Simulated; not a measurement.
# CaF3 and its elements: formation energy from the elements from a Python script

Is CaF3 stable against its elements? Wanted for CaF3 and its elements: a formation energy from the elements.

Computed with an electronic-structure code, driven from Python. Level of theory: DFT r2SCAN, plane waves, PAW.

## (1) Starting point

CaF3 P6_3/mmc: Symmetry: P6_3/mmc, No. 194, hexagonal system. Conventional cell: a = 4.942 Å, b = 4.942 Å, c = 4.507 Å, α = 90.00°, β = 90.00°, γ = 120.00°. Ca (site symmetry -6m2) has 12 F at 2.47 to 2.62 Å as nearest neighbours. Around F (site symmetry mm2) lie 4 F at 2.33 to 2.61 Å and 4 Ca at 2.47 to 2.62 Å.

Ca Fm-3m: It takes space group Fm-3m (No. 225, cubic). Conventional cell: a = 5.588 Å, b = 5.588 Å, c = 5.588 Å, α = 90.00°, β = 90.00°, γ = 90.00°. Ca (site symmetry m-3m) has 12 Ca at 3.95 Å as nearest neighbours.

F in a box: It takes space group Pmmm (No. 47, orthorhombic). Conventional cell: a = 9.000 Å, b = 9.500 Å, c = 10.000 Å, α = 90.00°, β = 90.00°, γ = 90.00°. Around F (site symmetry mm2) lie 1 F at 1.42 Å.

No structure file is read: the coordinates are typed or built in the script.

## (2) The script

Contents of formation_caf3.py:

```python
"""Formation energy of CaF3 from the elements, after relaxing atoms and volume at fixed cell shape."""

from collections import Counter
import warnings

import dft
import numpy as np

params = {
    "xc": "r2SCAN",
    "cutoff": 650,
    "k_spacing": 0.33,
    "filling": "fermi_dirac",
    "sigma": 0.02,
}

PHASES = {
    "CaF3": (
        [[2.47108, -4.28004, 0.0], [2.47108, 4.28004, 0.0], [0.0, 0.0, 4.5073]],
        [
            ("Ca", [2 / 3, 1 / 3, 0.75]),
            ("Ca", [1 / 3, 2 / 3, 0.25]),
            ("F", [0.35268, 0.17634, 0.25]),
            ("F", [0.82366, 0.17634, 0.25]),
            ("F", [0.82366, 0.64732, 0.25]),
            ("F", [0.64732, 0.82366, 0.75]),
            ("F", [0.17634, 0.82366, 0.75]),
            ("F", [0.17634, 0.35268, 0.75]),
        ],
    ),
    "Ca": (
        [[0.0, 2.7942, 2.7942], [2.7942, 0.0, 2.7942], [2.7942, 2.7942, 0.0]],
        [
            ("Ca", [0.0, 0.0, 0.0]),
        ],
    ),
    "F2": (
        [[9.0, 0.0, 0.0], [0.0, 9.5, 0.0], [0.0, 0.0, 10.0]],
        [
            ("F", [0.5, 0.5, 0.429]),
            ("F", [0.5, 0.5, 0.571]),
        ],
    ),
}


def build(vectors, sites):
    crystal = dft.Crystal(lattice=dft.Lattice.of(vectors))
    for symbol, position in sites:
        crystal = crystal.atom(symbol, position)
    return crystal

GASES = {"F2"}


def compute(name, crystal):
    calc = (
        crystal.calculation()
        .functional(params["xc"])
        .basis(params["cutoff"])
        .kpoints(spacing=params["k_spacing"])
        .occupations(params["filling"], width=params["sigma"])
        .stress()
    )
    if name in GASES:
        return calc.kpoints(1, 1, 1).relax(force_tolerance=0.02, max_steps=40).run(threads=1, pin="off")
    calc = calc.relax(force_tolerance=0.02, max_steps=40, fix_cell=["shape"])
    return calc.run(threads=1, pin="off")


def counts(outcome):
    return Counter(site.symbol for site in outcome.lattice.sites)

def formation_energy(outcome, mu):
    n = counts(outcome)
    return (outcome.report["energy_sigma0_ev"] - sum(k * mu[element] for element, k in n.items())) / sum(n.values())


def volume_per_atom(outcome):
    return abs(np.linalg.det(outcome.lattice.cell_ang)) / len(outcome.lattice.sites)


def main() -> None:
    warnings.simplefilter("ignore", dft.DeckWarning)

    phases = {name: build(*cell) for name, cell in PHASES.items()}

    done = {name: compute(name, crystal) for name, crystal in phases.items()}

    # energy of one atom in its reference phase
    references = {"Ca": "Ca", "F": "F2"}
    mu = {element: done[name].report["energy_sigma0_ev"] / len(done[name].lattice.sites) for element, name in references.items()}

    target = done["CaF3"]
    heat = formation_energy(target, mu)
    for element, value in mu.items():
        print(f"mu({element}) = {value:.4f} eV from {references[element]}, {volume_per_atom(done[references[element]]):.2f} A^3/atom")
    print(f"formation energy of CaF3: {heat:.4f} eV/atom = {96.4853 * heat:.1f} kJ/mol of atoms")
    # no correction for the overbinding of the gas molecule is applied


if __name__ == "__main__":
    main()
```

## (3) The calls as engine input

The package turns the script's settings into the engine's input (first run):

```yaml
crystal:
  lattice:
    - [2.47108, -4.28004, 0.0]
    - [2.47108, 4.28004, 0.0]
    - [0.0, 0.0, 4.5073]
  atoms:
    - { symbol: Ca, position: [0.6666666666666666, 0.3333333333333333, 0.75] }
    - { symbol: Ca, position: [0.3333333333333333, 0.6666666666666666, 0.25] }
    - { symbol: F, position: [0.35268, 0.17634, 0.25] }
    - { symbol: F, position: [0.82366, 0.17634, 0.25] }
    - { symbol: F, position: [0.82366, 0.64732, 0.25] }
    - { symbol: F, position: [0.64732, 0.82366, 0.75] }
    - { symbol: F, position: [0.17634, 0.82366, 0.75] }
    - { symbol: F, position: [0.17634, 0.35268, 0.75] }
basis:
  ecutwfc: 650.0
kpoints:
  mp_grid:
    kspacing: 0.33
hamiltonian:
  xc: r2scan
scf:
  occupations:
    method: fermi_dirac
    width: 0.02
relax:
  f_tol: 0.02
  max_steps: 40
  cell:
    fix: [shape]
output:
  stress: true
```

## (4) Launch

Launch:

```console
> python formation_caf3.py
```

What it wrote:

```text
mu(Ca) = -1821.6511 eV from Ca, 42.68 A^3/atom
mu(F) = -806.8636 eV from F2, 427.50 A^3/atom
formation energy of CaF3: -2.8521 eV/atom = -275.2 kJ/mol of atoms
```

Run time: 2.4 min. Hardware: 1 thread of Arm Neoverse V2, shared host; peak memory 2.2 GiB.

## (5) Inputs of later runs

The engine's inputs for the other runs:

Run 2, against run 1:

```diff
@@ -3,3 +3,3 @@
-    - [2.47108, -4.28004, 0.0]
-    - [2.47108, 4.28004, 0.0]
-    - [0.0, 0.0, 4.5073]
+    - [0.0, 2.7942, 2.7942]
+    - [2.7942, 0.0, 2.7942]
+    - [2.7942, 2.7942, 0.0]
@@ -7,8 +7 @@
-    - { symbol: Ca, position: [0.6666666666666666, 0.3333333333333333, 0.75] }
-    - { symbol: Ca, position: [0.3333333333333333, 0.6666666666666666, 0.25] }
-    - { symbol: F, position: [0.35268, 0.17634, 0.25] }
-    - { symbol: F, position: [0.82366, 0.17634, 0.25] }
-    - { symbol: F, position: [0.82366, 0.64732, 0.25] }
-    - { symbol: F, position: [0.64732, 0.82366, 0.75] }
-    - { symbol: F, position: [0.17634, 0.82366, 0.75] }
-    - { symbol: F, position: [0.17634, 0.35268, 0.75] }
+    - { symbol: Ca, position: [0.0, 0.0, 0.0] }
```

Run 3, against run 1:

```diff
@@ -3,3 +3,3 @@
-    - [2.47108, -4.28004, 0.0]
-    - [2.47108, 4.28004, 0.0]
-    - [0.0, 0.0, 4.5073]
+    - [9.0, 0.0, 0.0]
+    - [0.0, 9.5, 0.0]
+    - [0.0, 0.0, 10.0]
@@ -7,8 +7,2 @@
-    - { symbol: Ca, position: [0.6666666666666666, 0.3333333333333333, 0.75] }
-    - { symbol: Ca, position: [0.3333333333333333, 0.6666666666666666, 0.25] }
-    - { symbol: F, position: [0.35268, 0.17634, 0.25] }
-    - { symbol: F, position: [0.82366, 0.17634, 0.25] }
-    - { symbol: F, position: [0.82366, 0.64732, 0.25] }
-    - { symbol: F, position: [0.64732, 0.82366, 0.75] }
-    - { symbol: F, position: [0.17634, 0.82366, 0.75] }
-    - { symbol: F, position: [0.17634, 0.35268, 0.75] }
+    - { symbol: F, position: [0.5, 0.5, 0.429] }
+    - { symbol: F, position: [0.5, 0.5, 0.571] }
@@ -19 +13 @@
-    kspacing: 0.33
+    grid: [1, 1, 1]
@@ -29,2 +22,0 @@
-  cell:
-    fix: [shape]
```

## (6) The runs side by side

The 3 runs, in the order started:

| run | system | space group at the end | k spacing | k mesh | energy (eV/atom) | from the elements (meV/atom) | SCF cycles in all | CPU time (s) |
| --- | --- | --- | --- | --- | --- | --- | --- | --- |
| 1 | CaF3 (8 atoms) | P6_3/mmc | 0.33 | not set | -1063.4126 | -2852.1 | 23 | 31 |
| 2 | Ca (1 atom) | Fm-3m | 0.33 | not set | -1821.6511 | 0.0 | 20 | 6.6 |
| 3 | F (2 atoms) | Pmmm | not set | [1, 1, 1] | -806.8636 | 0.0 | 18 | 110 |

Energies are extrapolated to zero smearing width, as in the script. Totals carry meaning only in balanced differences at one level of theory.

## (7) Path of the relaxation of run 1

Relaxation path:

```
step  energy from step 1 (eV/cell)  largest force component (eV/Å)  pressure (GPa)  volume (Å³)
   1                        0.0000                          0.0031           -4.27        95.34
   2                       -0.0769                          0.0500           -0.10        90.02
   3                       -0.0775                          0.0112            0.03        90.02
   4                       -0.0756                          0.0113            0.00        90.02
```

Step 1 is the start. The walk judges its steps with a correction for the finite basis (Pulay term) that this column leaves out, so accepted steps can climb here and lower ones be refused.

|  | before | after | change |
| --- | --- | --- | --- |
| a (Å) | 4.942 | 4.848 | -1.9 % |
| b (Å) | 4.942 | 4.848 | -1.9 % |
| c (Å) | 4.507 | 4.422 | -1.9 % |
| volume (Å³/atom) | 11.92 | 11.25 | -5.6 % |
| shortest distance (Å) | 2.328 | 2.303 | -1.1 % |
| space group (0.01 Å) | P6_3/mmc | P6_3/mmc | same |

Forces and stress were held to the start's 24 operations: a distortion of lower symmetry was not tested.

## (8) Path of the relaxation of run 3

The steps of the relaxation:

| step | E - E(step 1) (eV/cell) | largest force component (eV/Å) |
| --- | --- | --- |
| 1 | 0.0000 | 0.8811 |
| 2 | -0.0094 | 0.3504 |
| 3 | -0.0110 | 0.0182 |
| 4 | -0.0110 | 0.0174 |

Step 1 is the start.

## (9) Summary of results

| quantity | value |
| --- | --- |
| formation energy | -2.8521 eV/atom |
| runs compared | 3 |
| energy of CaF3 (run 1) from the elements | -2852 meV/atom |

In words: The formation energy is negative: it is stable against its elements at zero temperature, which says nothing yet of competing compounds. The formation energy is -2.852 eV an atom (-275.2 kJ per mole of atoms), so CaF3 lies below the reference phases. In run 1, over 2 moves the cell shrank by 5.6 % in volume, and the space group stayed P6_3/mmc. Run 3: The relaxation took 2 moves; the largest shift is 0.012 Å. What to keep in mind:
- Total energies depend on the potentials; only differences at equal settings carry meaning.
- For a metal this mesh is far too coarse, so the numbers only illustrate the procedure.
- The program warned that this SCF threshold is loose for forces or stresses.
- Only the volume is relaxed, with the cell's shape held, which can hide stresses and change volumes much.
- The cells come from databases of deposited and of computed structures, and not all need be stable phases.
- The compound is the structure given, not necessarily its lowest; energies are at zero temperature, with no correction for gases. A semilocal functional's error on such energies is often 0.05 to 0.1 eV an atom, and 0.1 to 0.3 eV against gases such as O2 or F2.
